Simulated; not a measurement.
# ZrTaS3: a trial structure relaxed, part 2 of 4

Where does this trial cell of ZrTaS3 go when cell and atoms are let free?

DFT PBE, scalar-relativistic, plane waves, PAW.

### 4 Coarse relaxation

Input file input.yaml:

```yaml
crystal:
  lattice:
    - [4.38980316, 0.0, 0.0]
    - [0.0, 4.38980316, 0.0]
    - [0.0, 0.0, 4.38980316]
  atoms:
    - { symbol: Zr, position: [0.5, 0.5, 0.5] }
    - { symbol: Ta, position: [0.0, 0.0, 0.0] }
    - { symbol: S, position: [0.5, 0.0, 0.0] }
    - { symbol: S, position: [0.0, 0.5, 0.0] }
    - { symbol: S, position: [0.0, 0.0, 0.5] }
basis:
  ecutwfc: 420
kpoints:
  mp_grid: { grid: [4, 4, 4] }
hamiltonian:
  xc: pbe
scf:
  occupations: { method: gaussian, width: 0.1 }
  lower_state_search: "off"
output:
  forces: true
  stress: true
  eigenvalues: true
relax:
  adjacent_minimum: "off"
  f_tol: 0.04
  max_steps: 70
  cell: { stress_tol: 0.4 }
```

The run is started by

```bash
dft run input.yaml --threads 1 --pin off --max-ram 2560MiB --backend cpu --events-out ev --progress --plain --runs-dir out
```

The program printed:

```text
Warning: RAYON_NUM_THREADS=1 ignored (pool sized by the plan → 1); use --threads N
Engine: dft, x86_64-unknown-linux-gnu
Pseudopotentials: kind: paw
Pseudopotential: Zr, paw, valence charge 12, recommended cutoff 420 eV (normal), Zr.paw
Pseudopotential: Ta, paw, valence charge 13, recommended cutoff 420 eV (normal), Ta.paw
Pseudopotential: S, paw, valence charge 6, recommended cutoff 420 eV (normal), S.paw
Functional definition: PBE
  parameter kappa = 0.804
  parameter beta = 0.06672455060314922
  exchange = pbe_x(kappa = kappa, mu = beta*pi^2/3)
  correlation = pbe_c(beta = beta)
Crystal: 5 atoms, lattice volume = 84.593 Å³
Basis set: ecut = 420 eV, 1647 PW (Γ), exchange–correlation on 60×60×60 points (8 copies of the dense FFT grid, shifted against one another)
Bands: 27, of which v1, the nominal top of the filled ones, is band 22 counted from 1 (21 counted from 0)
Symmetry: 48 space group operations
Space group: Pm-3m (ITA 221), of the structure as read, at distance tolerance 4.4e-5 Å
k-points: 10 of 64
Non-local potential: Zr, projectors of the file, l = 0: 3, l = 1: 2, l = 2: 2, l = 3: 2
Non-local potential: Ta, projectors of the file, l = 0: 3, l = 1: 2, l = 2: 2, l = 3: 1
Non-local potential: S, projectors of the file, l = 0: 2, l = 1: 2, l = 2: 2
PAW form: soft (Blöchl's): semilocal exchange-correlation on the pseudo side does not see the compensation charge
PAW one-centre angular grid: Zr, 590 points (default); XC on 64 Gauss nodes
PAW one-centre angular grid: Ta, 590 points (default); XC on 64 Gauss nodes
PAW one-centre angular grid: S, 110 points (default); XC on 64 Gauss nodes
Initial density: superposition of atomic densities (neutral atoms: chi_scale 0, normalization atom), corrected by the library's trained network
Initial wavefunctions: pseudopotential atomic-orbital guess
Functional: x = pbe(κ = 0.804, μ = 0.2195149727645171), c = pbe(β = 0.06672455060314922)
SCF iter   1: F=—  HF=-16821.753511 eV  |F-HF|=—  |Δ(HF+E_count)|=         —  Δρ=1.68e-2  dr2=7.59e-1  ethr=1.77e-3  ⟨swp⟩=5.4  Hψ=1216  notcnv=0
preconditioner: auto → Kerker (q_TF=auto, 2.437 Å⁻¹)  [metal: Δε(μ)=0.058 eV  Ē_g=8.001 eV  σ=0.100 eV  W_gap=0.30  n_scr=18 (ndim 8)  ℏωp=21.0 eV  f_vac=0.000  D(μ)=2.45/eV (n_scr^D=18)]
SCF iter   2: F=—  HF=-16821.684559 eV  |F-HF|=—  |Δ(HF+E_count)|=   6.90e-2  Δρ=8.62e-3  dr2=2.08e-1  ethr=1.77e-3  ⟨swp⟩=1.1  Hψ=351  notcnv=0  defer=1
preconditioner: auto → Resta (q_TF=auto, 2.437 Å⁻¹)  ε∞=8.0  [insulator: Δε(μ)=0.103 eV  Ē_g=7.905 eV  σ=0.100 eV  W_gap=0.53  n_scr=18 (ndim 8)  ℏωp=21.0 eV  f_vac=0.000  D(μ)=3.44/eV (n_scr^D=26)  ε∞_Penn≈8.0]
SCF iter   3: F=—  HF=-16821.665175 eV  |F-HF|=—  |Δ(HF+E_count)|=   1.94e-2  Δρ=1.75e-3  dr2=5.07e-3  ethr=4.83e-4  ⟨swp⟩=2.0  Hψ=313  notcnv=0  defer=1
SCF iter   4: F=—  HF=-16821.665046 eV  |F-HF|=—  |Δ(HF+E_count)|=   1.29e-4  Δρ=7.05e-4  dr2=1.31e-3  ethr=1.18e-5  ⟨swp⟩=2.1  Hψ=368  notcnv=0  defer=1
SCF iter   5: F=—  HF=-16821.664970 eV  |F-HF|=—  |Δ(HF+E_count)|=   7.66e-5  Δρ=2.62e-4  dr2=1.82e-4  ethr=3.06e-6  ⟨swp⟩=1.2  Hψ=271  notcnv=0  defer=1
SCF iter   6: F=—  HF=-16821.664959 eV  |F-HF|=—  |Δ(HF+E_count)|=   1.06e-5  Δρ=3.41e-5  dr2=2.76e-6  ethr=4.23e-7  ⟨swp⟩=1.5  Hψ=281  notcnv=0  defer=1
SCF iter   7: F=—  HF=-16821.665048 eV  |F-HF|=—  |Δ(HF+E_count)|=   8.91e-5  Δρ=1.32e-5  dr2=3.81e-7  ethr=6.42e-9  ⟨swp⟩=2.0  Hψ=457  notcnv=0  defer=2
SCF iter   8: F=-16821.665048 eV  HF=-16821.665048 eV  |F-HF|=3.09e-10  |Δ(HF+E_count)|=   2.06e-8  Δρ=9.33e-7  dr2=7.45e-10  ethr=2.33e-10  ⟨swp⟩=5.5  Hψ=974  notcnv=0
SCF 1 converged in 8 iterations: F = -16821.665048 eV  dr2 = 7.45e-10
relax step   1: F+E_penalty+E_count = -16821.66504826 eV  Δ(F+E_penalty+E_count) = +0.000e0 eV  max|allowed force component| = 6.534e-30 eV/Å  Δτ_max = 0.0000 Å  P = +36.047 GPa  Ω = 84.593 Å³  (8 SCF iters, dr2 threshold 1.00e-7 eV, accepted)
Crystal: 5 atoms, lattice volume = 97.578 Å³
Basis set: ecut = 420 eV, 1935 PW (Γ), exchange–correlation on 60×60×60 points (8 copies of the dense FFT grid, shifted against one another)
Initial density: handed on by an earlier stage of this run
Initial wavefunctions: those handed on with the density
SCF iter   1: F=—  HF=-16823.574469 eV  |F-HF|=—  |Δ(HF+E_count)|=         —  Δρ=2.28e-2  dr2=1.91e0  ethr=3.10e-3  ⟨swp⟩=7.1  Hψ=1181  notcnv=0
preconditioner: auto → Kerker (q_TF=auto, 2.380 Å⁻¹)  [metal: Δε(μ)=0.008 eV  Ē_g=7.220 eV  σ=0.100 eV  W_gap=0.04  n_scr=26 (ndim 8)  ℏωp=19.5 eV  f_vac=0.000  D(μ)=8.88/eV (n_scr^D=92)]
SCF iter   2: F=—  HF=-16823.398026 eV  |F-HF|=—  |Δ(HF+E_count)|=   1.76e-1  Δρ=9.28e-3  dr2=2.98e-1  ethr=3.10e-3  ⟨swp⟩=1.4  Hψ=354  notcnv=0
SCF iter   3: F=—  HF=-16823.368696 eV  |F-HF|=—  |Δ(HF+E_count)|=   2.93e-2  Δρ=4.48e-3  dr2=4.55e-2  ethr=6.92e-4  ⟨swp⟩=2.1  Hψ=362  notcnv=0  defer=2
SCF iter   4: F=—  HF=-16823.367738 eV  |F-HF|=—  |Δ(HF+E_count)|=   9.58e-4  Δρ=2.75e-3  dr2=2.81e-2  ethr=1.06e-4  ⟨swp⟩=2.1  Hψ=339  notcnv=0  defer=2
SCF iter   5: F=—  HF=-16823.366284 eV  |F-HF|=—  |Δ(HF+E_count)|=   1.45e-3  Δρ=1.52e-3  dr2=8.90e-3  ethr=6.54e-5  ⟨swp⟩=1.1  Hψ=286  notcnv=0  defer=2
SCF iter   6: F=—  HF=-16823.365652 eV  |F-HF|=—  |Δ(HF+E_count)|=   6.32e-4  Δρ=4.62e-4  dr2=7.94e-4  ethr=2.07e-5  ⟨swp⟩=1.3  Hψ=273  notcnv=0  defer=2
SCF iter   7: F=—  HF=-16823.365594 eV  |F-HF|=—  |Δ(HF+E_count)|=   5.86e-5  Δρ=4.05e-5  dr2=5.33e-6  ethr=1.85e-6  ⟨swp⟩=1.5  Hψ=291  notcnv=0  defer=2
SCF iter   8: F=—  HF=-16823.365288 eV  |F-HF|=—  |Δ(HF+E_count)|=   3.05e-4  Δρ=1.20e-5  dr2=1.73e-7  ethr=1.16e-9  ⟨swp⟩=4.5  Hψ=1338  notcnv=0
SCF iter   9: F=-16823.365288 eV  HF=-16823.365288 eV  |F-HF|=3.61e-8  |Δ(HF+E_count)|=   1.31e-8  Δρ=4.45e-6  dr2=4.37e-8  ethr=4.02e-10  ⟨swp⟩=2.0  Hψ=917  notcnv=0
SCF 2 converged in 9 iterations: F = -16823.365288 eV  dr2 = 4.37e-8
relax step   2: F+E_penalty+E_count = -16823.36528844 eV  Δ(F+E_penalty+E_count) = -1.700e0 eV  max|allowed force component| = 4.485e-30 eV/Å  Δτ_max = 0.0000 Å  P = +8.976 GPa  Ω = 97.578 Å³  energy of the carried Pulay correction = -2.751e-3 eV  (9 SCF iters, dr2 threshold 5.00e-7 eV, accepted)
Crystal: 5 atoms, lattice volume = 102.801 Å³
Basis set: ecut = 420 eV, 2007 PW (Γ), exchange–correlation on 60×60×60 points (8 copies of the dense FFT grid, shifted against one another)
iter 1 solved again at ethr=6.48e-4 eV; its pass at ethr=3.10e-3 eV (dr2=2.79e-1 eV) is discarded
SCF iter   1: F=—  HF=-16823.566106 eV  |F-HF|=—  |Δ(HF+E_count)|=         —  Δρ=8.60e-3  dr2=2.90e-1  ethr=6.48e-4  ⟨swp⟩=1.0  Hψ=1429  notcnv=0
preconditioner: auto → Kerker (q_TF=auto, 2.359 Å⁻¹)  [metal: Δε(μ)=0.080 eV  Ē_g=7.007 eV  σ=0.100 eV  W_gap=0.41  n_scr=26 (ndim 8)  ℏωp=19.0 eV  f_vac=0.000  D(μ)=9.24/eV (n_scr^D=122)]
SCF iter   2: F=—  HF=-16823.547305 eV  |F-HF|=—  |Δ(HF+E_count)|=   1.88e-2  Δρ=3.57e-3  dr2=4.76e-2  ethr=6.48e-4  ⟨swp⟩=1.2  Hψ=274  notcnv=0
SCF iter   3: F=—  HF=-16823.542856 eV  |F-HF|=—  |Δ(HF+E_count)|=   4.45e-3  Δρ=8.80e-4  dr2=8.31e-4  ethr=1.11e-4  ⟨swp⟩=1.4  Hψ=281  notcnv=0
SCF iter   4: F=—  HF=-16823.542896 eV  |F-HF|=—  |Δ(HF+E_count)|=   4.05e-5  Δρ=1.60e-4  dr2=3.37e-5  ethr=1.93e-6  ⟨swp⟩=2.3  Hψ=401  notcnv=0
SCF iter   5: F=—  HF=-16823.542584 eV  |F-HF|=—  |Δ(HF+E_count)|=   3.12e-4  Δρ=5.77e-5  dr2=4.59e-6  ethr=7.83e-8  ⟨swp⟩=2.5  Hψ=419  notcnv=0
SCF iter   6: F=—  HF=-16823.542586 eV  |F-HF|=—  |Δ(HF+E_count)|=   1.83e-6  Δρ=1.64e-5  dr2=5.02e-7  ethr=1.07e-8  ⟨swp⟩=2.4  Hψ=397  notcnv=0
SCF iter   7: F=-16823.542586 eV  HF=-16823.542586 eV  |F-HF|=6.91e-10  |Δ(HF+E_count)|=   8.35e-8  Δρ=3.77e-6  dr2=2.33e-8  ethr=1.16e-9  ⟨swp⟩=4.8  Hψ=930  notcnv=0
SCF 3 converged in 7 iterations: F = -16823.542586 eV  dr2 = 2.33e-8
relax step   3: F+E_penalty+E_count = -16823.54258625 eV  Δ(F+E_penalty+E_count) = -1.773e-1 eV  max|allowed force component| = 6.779e-30 eV/Å  Δτ_max = 0.0000 Å  P = +2.261 GPa  Ω = 102.801 Å³  energy of the carried Pulay correction = -3.750e-3 eV  (7 SCF iters, dr2 threshold 5.00e-7 eV, accepted)
Crystal: 5 atoms, lattice volume = 104.687 Å³
Basis set: ecut = 420 eV, 2103 PW (Γ), exchange–correlation on 60×60×60 points (8 copies of the dense FFT grid, shifted against one another)
iter 1 solved again at ethr=7.66e-5 eV; its pass at ethr=3.10e-3 eV (dr2=3.29e-2 eV) is discarded
SCF iter   1: F=—  HF=-16823.559565 eV  |F-HF|=—  |Δ(HF+E_count)|=         —  Δρ=2.89e-3  dr2=3.32e-2  ethr=7.66e-5  ⟨swp⟩=1.0  Hψ=1203  notcnv=0
preconditioner: auto → Kerker (q_TF=auto, 2.352 Å⁻¹)  [metal: Δε(μ)=0.046 eV  Ē_g=6.943 eV  σ=0.100 eV  W_gap=0.25  n_scr=26 (ndim 8)  ℏωp=18.9 eV  f_vac=0.000  D(μ)=9.28/eV (n_scr^D=122)]
SCF iter   2: F=—  HF=-16823.557580 eV  |F-HF|=—  |Δ(HF+E_count)|=   1.98e-3  Δρ=1.25e-3  dr2=5.97e-3  ethr=7.66e-5  ⟨swp⟩=1.1  Hψ=272  notcnv=0
SCF iter   3: F=—  HF=-16823.557057 eV  |F-HF|=—  |Δ(HF+E_count)|=   5.23e-4  Δρ=2.66e-4  dr2=6.67e-5  ethr=1.39e-5  ⟨swp⟩=1.4  Hψ=278  notcnv=0
SCF iter   4: F=—  HF=-16823.556778 eV  |F-HF|=—  |Δ(HF+E_count)|=   2.79e-4  Δρ=4.65e-5  dr2=2.80e-6  ethr=1.55e-7  ⟨swp⟩=2.3  Hψ=416  notcnv=0
iter 5 did not close the SCF: its close was put off for the readings that it lacked (scf_convergence_deferred on its scf_iter line)
SCF iter   5: F=-16823.556779 eV  HF=-16823.556779 eV  |F-HF|=4.39e-8  |Δ(HF+E_count)|=   8.31e-7  Δρ=1.46e-5  dr2=4.13e-7  ethr=6.50e-9  ⟨swp⟩=2.4  Hψ=398  notcnv=0
SCF iter   6: F=-16823.556779 eV  HF=-16823.556779 eV  |F-HF|=3.27e-9  |Δ(HF+E_count)|=   7.81e-8  Δρ=4.48e-6  dr2=2.44e-8  ethr=9.60e-10  ⟨swp⟩=2.8  Hψ=920  notcnv=0
SCF 4 converged in 6 iterations: F = -16823.556779 eV  dr2 = 2.44e-8
relax step   4: F+E_penalty+E_count = -16823.55677921 eV  Δ(F+E_penalty+E_count) = -1.419e-2 eV  max|allowed force component| = 1.102e-29 eV/Å  Δτ_max = 0.0000 Å  P = +0.242 GPa  Ω = 104.687 Å³  energy of the carried Pulay correction = -4.098e-3 eV  (6 SCF iters, dr2 threshold 5.00e-7 eV, accepted)
Basis set: ecut = 420 eV, 2103 PW (Γ), exchange–correlation on 64×64×64 points (8 copies of the dense FFT grid, shifted against one another)
Initial wavefunctions: pseudopotential atomic-orbital guess (no wavefunctions were taken with the density)
iter 1 solved again at ethr=1.38e-7 eV; its pass at ethr=3.10e-3 eV (dr2=5.95e-5 eV) is discarded
SCF iter   1: F=—  HF=-16823.563043 eV  |F-HF|=—  |Δ(HF+E_count)|=         —  Δρ=4.20e-4  dr2=1.71e-5  ethr=1.38e-7  ⟨swp⟩=3.0  Hψ=2022  notcnv=0
preconditioner: auto → Kerker (q_TF=auto, 2.352 Å⁻¹)  [metal: Δε(μ)=0.054 eV  Ē_g=6.885 eV  σ=0.100 eV  W_gap=0.29  n_scr=26 (ndim 8)  ℏωp=18.9 eV  f_vac=0.000  D(μ)=8.92/eV (n_scr^D=92)]
SCF iter   2: F=—  HF=-16823.563710 eV  |F-HF|=—  |Δ(HF+E_count)|=   6.67e-4  Δρ=2.17e-4  dr2=4.53e-6  ethr=3.97e-8  ⟨swp⟩=2.2  Hψ=433  notcnv=0
SCF iter   3: F=—  HF=-16823.563799 eV  |F-HF|=—  |Δ(HF+E_count)|=   8.92e-5  Δρ=6.74e-6  dr2=3.88e-8  ethr=1.05e-8  ⟨swp⟩=2.0  Hψ=465  notcnv=0
SCF iter   4: F=—  HF=-16823.563806 eV  |F-HF|=—  |Δ(HF+E_count)|=   6.05e-6  Δρ=1.44e-6  dr2=1.43e-9  ethr=9.03e-11  ⟨swp⟩=1.8  Hψ=291  notcnv=0
iter 5 did not close the SCF: its close was put off for the readings that it lacked (scf_convergence_deferred on its scf_iter line)
SCF iter   5: F=-16823.563806 eV  HF=-16823.563806 eV  |F-HF|=2.91e-11  |Δ(HF+E_count)|=   1.16e-9  Δρ=4.56e-7  dr2=2.40e-10  ethr=3.32e-12  ⟨swp⟩=2.5  Hψ=431  notcnv=0
SCF iter   6: F=-16823.563806 eV  HF=-16823.563806 eV  |F-HF|=7.28e-12  |Δ(HF+E_count)|=  7.64e-11  Δρ=9.39e-8  dr2=1.19e-11  ethr=1.00e-12  ⟨swp⟩=1.8  Hψ=817  notcnv=0
SCF 5 converged in 6 iterations: F = -16823.563806 eV  dr2 = 1.19e-11
relax step   5: F+E_penalty+E_count = -16823.56380553 eV  Δ(F+E_penalty+E_count) = -7.026e-3 eV  max|allowed force component| = 9.236e-31 eV/Å  Δτ_max = 0.0000 Å  P = +0.295 GPa  Ω = 104.687 Å³  stress off target by 2.95e-1 GPa  SCF on the basis re-selected at this cell (its energy is not comparable with the rows above)  (6 SCF iters)
basis re-selected at this cell: Δ(F+E_penalty+E_count) = -7.026e-3 eV, ΔP = +0.053 GPa vs the last step (what re-selecting the basis moved, of the pressure what is left beyond the Pulay correction that the steps carried, after the strain that the cell walked since its last selection, with what the two solves' SCF thresholds leave and, on support functions, any second-order correction that the steps lacked; it is no measure of the basis error at this ecutwfc). The dense FFT grid was sized anew with the basis: this SCF ran on 32×32×32 points, the steps before it on 30×30×30, so part of this shift can come from that change (see relax.cell in the input reference). This SCF's stress stands 2.95e-1 GPa from its target on what of the cell is left free (relax.cell.stress_tol is 4.00e-1 GPa) and its largest allowed force component is 9.24e-31 eV/Å (relax.f_tol is 4.00e-2 eV/Å): within both
SCF converged after 6 iterations
Free energy (F): -16823.563806 eV
Harris-Foulkes:  -16823.563806 eV  (|F-HF|=7.28e-12)
Internal energy: -16823.519183 eV  (E = F + TS)
E sigma→0 (E₀):  -16823.541494 eV
Entropy (-TS):   -0.044622 eV (-8.924 meV/atom)
Fermi energy:    11.046295 eV
--- Per-component energies (eV) ---
  E_band       = -320.834970
  E_kinetic    = 1018.893865
  E_local      = -2042.150557  (includes V_loc(G=0)·N_el)
  E_nonlocal   = 181.903854
  E_hartree    = 692.565433
  E_xc         = -670.008094
  E_vxc        = -655.433440  (∫ρ·V_xc dr)
  E_paw        = -13152.479785  (= ΣΔE_a)
  E_vpaw       = -209.179752  (= ΣTr[D̂ρ^β])
  E_aug_tail   = 0.000185  (compensation charges beyond the density's cutoff)
  E_ewald      = -2852.244084
  E_smearing   = -0.044622  (= −TS)
  E_closure    = 0.000000  (closes the sum)
  Σ components = -16823.563806   (vs F -16823.563806, Δ=0.00e0)
--- Forces (eV/Å), atoms counted from 1 ---
  atom   1  Zr     0.00000000    -0.00000000    -0.00000000
  atom   2  Ta     0.00000000     0.00000000     0.00000000
  atom   3  S      0.00000000     0.00000000    -0.00000000
  atom   4  S     -0.00000000     0.00000000    -0.00000000
  atom   5  S     -0.00000000     0.00000000     0.00000000
  max |Σ_I F_I| component: 6.52e-31 eV/Å
--- Stress (GPa, compression-positive) ---
        0.295142      -0.000000       0.000000
       -0.000000       0.295142       0.000000
        0.000000       0.000000       0.295142
  P = ⅓ Tr σ = 0.2951 GPa (2.951 kbar)
--- Band table (eV; the first three rows and the last of 10) ---
  k-point 0: bands = ["-58.0330", "-39.9687", "-24.6574", "-24.6574", "-24.6574", "-17.9049", "-17.9049", "-17.9049", "-4.2618", "-2.6047", "-2.6047", "5.6092", "5.6092", "5.6092", "8.1492", "8.1492", "8.1492", "9.0818", "9.0818", "9.0818", "9.1568", "9.1568", "9.1568", "10.2110", "10.2110", "10.7594", "11.4711"]
  k-point 1: bands = ["-58.0330", "-39.9687", "-24.6641", "-24.6572", "-24.6572", "-17.9088", "-17.9046", "-17.9046", "-4.0069", "-2.5809", "-2.5513", "4.9253", "5.6899", "5.6899", "7.0326", "7.0326", "7.3305", "7.4456", "8.7439", "8.7439", "9.3275", "10.6578", "10.9677", "10.9677", "11.1989", "11.2025", "11.9025"]
  k-point 2: bands = ["-58.0329", "-39.9686", "-24.6708", "-24.6570", "-24.6570", "-17.9127", "-17.9043", "-17.9043", "-3.7165", "-2.5568", "-2.5049", "4.3035", "5.9525", "5.9525", "6.2421", "6.2421", "6.2826", "6.9896", "8.6191", "8.6191", "9.5591", "10.8756", "11.2187", "12.0749", "12.3884", "12.3884", "12.5093"]
  k-point 9: bands = ["-58.0327", "-39.9683", "-24.6700", "-24.6700", "-24.6700", "-17.9105", "-17.9105", "-17.9105", "-2.3566", "-2.3566", "-2.3566", "2.9426", "4.5607", "4.5607", "4.5607", "4.8945", "4.8945", "9.6905", "9.6905", "9.6905", "10.8117", "11.1007", "11.1007", "11.1007", "11.4365", "11.4365", "13.1926"]
--- Relaxed structure (4 steps of the walk, 4 accepted, 1 SCFs on fresh bases) ---
  F+E_penalty+E_count = -16823.56380553 eV   max|allowed force component| = 9.236e-31 eV/Å   (the final SCF, on the basis selected at the relaxed cell)
  cell:  # Å, volume = 104.6867 Å³
    - [4.712997793720301, -2.0061770254032566e-36, -7.703719777548943e-34]
    - [-2.0061770254032566e-36, 4.712997793720301, -1.2839532962581574e-34]
    - [-1.2839532962581573e-33, -1.2839532962581574e-34, 4.712997793720301]
  atoms:
    - { symbol: Zr, position: [0.5, 0.5, 0.5] }
    - { symbol: Ta, position: [-4.5700842469665866e-38, 3.770319501025343e-37, 2.2850421217764525e-38] }
    - { symbol: S, position: [0.5, 4.912840561891748e-37, -5.712605306820763e-39] }
    - { symbol: S, position: [-2.1593648051298487e-36, 0.5, 1.0853950078531213e-37] }
    - { symbol: S, position: [-1.1310958503156843e-36, 6.055361622745407e-37, 0.5] }
```

Wall time 5.7 s (1 thread of Intel Xeon Platinum 8488C (Sapphire Rapids), shared host); peak memory 0.45 GiB.

Relaxation path:

| step | energy from step 1 (eV/cell) | largest force component (eV/Å) | pressure (GPa) | volume (Å³) |
| --- | --- | --- | --- | --- |
| 1 | 0.0000 | 0.0000 | 36.05 | 84.59 |
| 2 | -1.7002 | 0.0000 | 8.98 | 97.58 |
| 3 | -1.8775 | 0.0000 | 2.26 | 102.80 |
| 4 | -1.8917 | 0.0000 | 0.24 | 104.69 |
| 5 | -1.8988 | 0.0000 | 0.30 | 104.69 |

Step 1 is the start. Step 5 repeats the geometry before it on a plane-wave basis chosen anew for that cell, so its energy need not be comparable with the rows above.

|  | before | after | change |
| --- | --- | --- | --- |
| a (Å) | 4.390 | 4.713 | +7.4 % |
| b (Å) | 4.390 | 4.713 | +7.4 % |
| c (Å) | 4.390 | 4.713 | +7.4 % |
| volume (Å³/atom) | 16.92 | 20.94 | +23.8 % |
| shortest distance (Å) | 2.195 | 2.356 | +7.4 % |
| space group (0.01 Å) | Pm-3m | Pm-3m | same |

Forces and stress were held to the start's 48 operations: a distortion of lower symmetry was not tested.

### 5 Spin check on a coarse mesh

Input file input.yaml:

```yaml
crystal:
  lattice:
    - [4.7129977937, 0.0, 0.0]
    - [0.0, 4.7129977937, 0.0]
    - [0.0, 0.0, 4.7129977937]
  atoms:
    - { symbol: Zr, position: [0.5, 0.5, 0.5] }
    - { symbol: Ta, position: [0.0, 0.0, 0.0], spin: 1.0 }
    - { symbol: S, position: [0.5, 0.0, 0.0] }
    - { symbol: S, position: [0.0, 0.5, 0.0] }
    - { symbol: S, position: [0.0, 0.0, 0.5] }
basis:
  ecutwfc: 420
kpoints:
  mp_grid: { grid: [4, 4, 4] }
hamiltonian:
  xc: pbe
scf:
  occupations: { method: gaussian, width: 0.1 }
  lower_state_search: "off"
output:
  forces: true
  stress: true
  eigenvalues: true
  populations: true
magnetization:
  spin_polarized: true
```

The run is started by

```bash
dft run input.yaml --threads 1 --pin off --max-ram 2560MiB --backend cpu --events-out ev --progress --plain --runs-dir out
```

The program printed, shortened:

```text
[...]
SCF converged after 47 iterations
Magnetization: 1.9562 μB (22.4781 up, 20.5219 down)
Absolute magnetization: 2.0663 μB (∫|ρ↑−ρ↓|, with the PAW one-centre terms)
Spin contamination: 0.0415 ħ² per cell (⟨S²⟩ above its minimum at these occupations)
[...]
       -0.000000       1.812370      -0.000000
        0.000000       0.000000       1.812370
  P = ⅓ Tr σ = 1.8124 GPa (18.124 kbar)
--- Band table (eV; the first three rows and the last of 20) ---
[... band rows left out ...]
[...]
--- Löwdin populations: 5 sites ---
  site symbol       q [e]    m [muB]
     0     Zr     11.1959     1.6733
     1     Ta     12.5878     0.3289
     2      S      6.3216    -0.0299
     3      S      6.3216    -0.0299
     4      S      6.3216    -0.0299
  spilling = 0.005847 (of n_electrons = 43.000000)
```

It took 18 s on 1 thread of Intel Xeon Platinum 8488C (Sapphire Rapids), shared host; peak memory 0.51 GiB.

Site by site:

```
atom  moment in the atom's sphere (μB)  Löwdin electrons
 Zr1                              1.24             11.20
 Ta2                              0.17             12.59
  S3                             -0.01              6.32
  S4                             -0.01              6.32
  S5                             -0.01              6.32
```

The Löwdin counts miss 0.25 of the 43 electrons, which the atomic orbitals do not span, so they are no charges.

The workflow keeps spin only above 0.25 μB on a site, so spin is kept from here on.

(Part 2 of 4 ends here.)
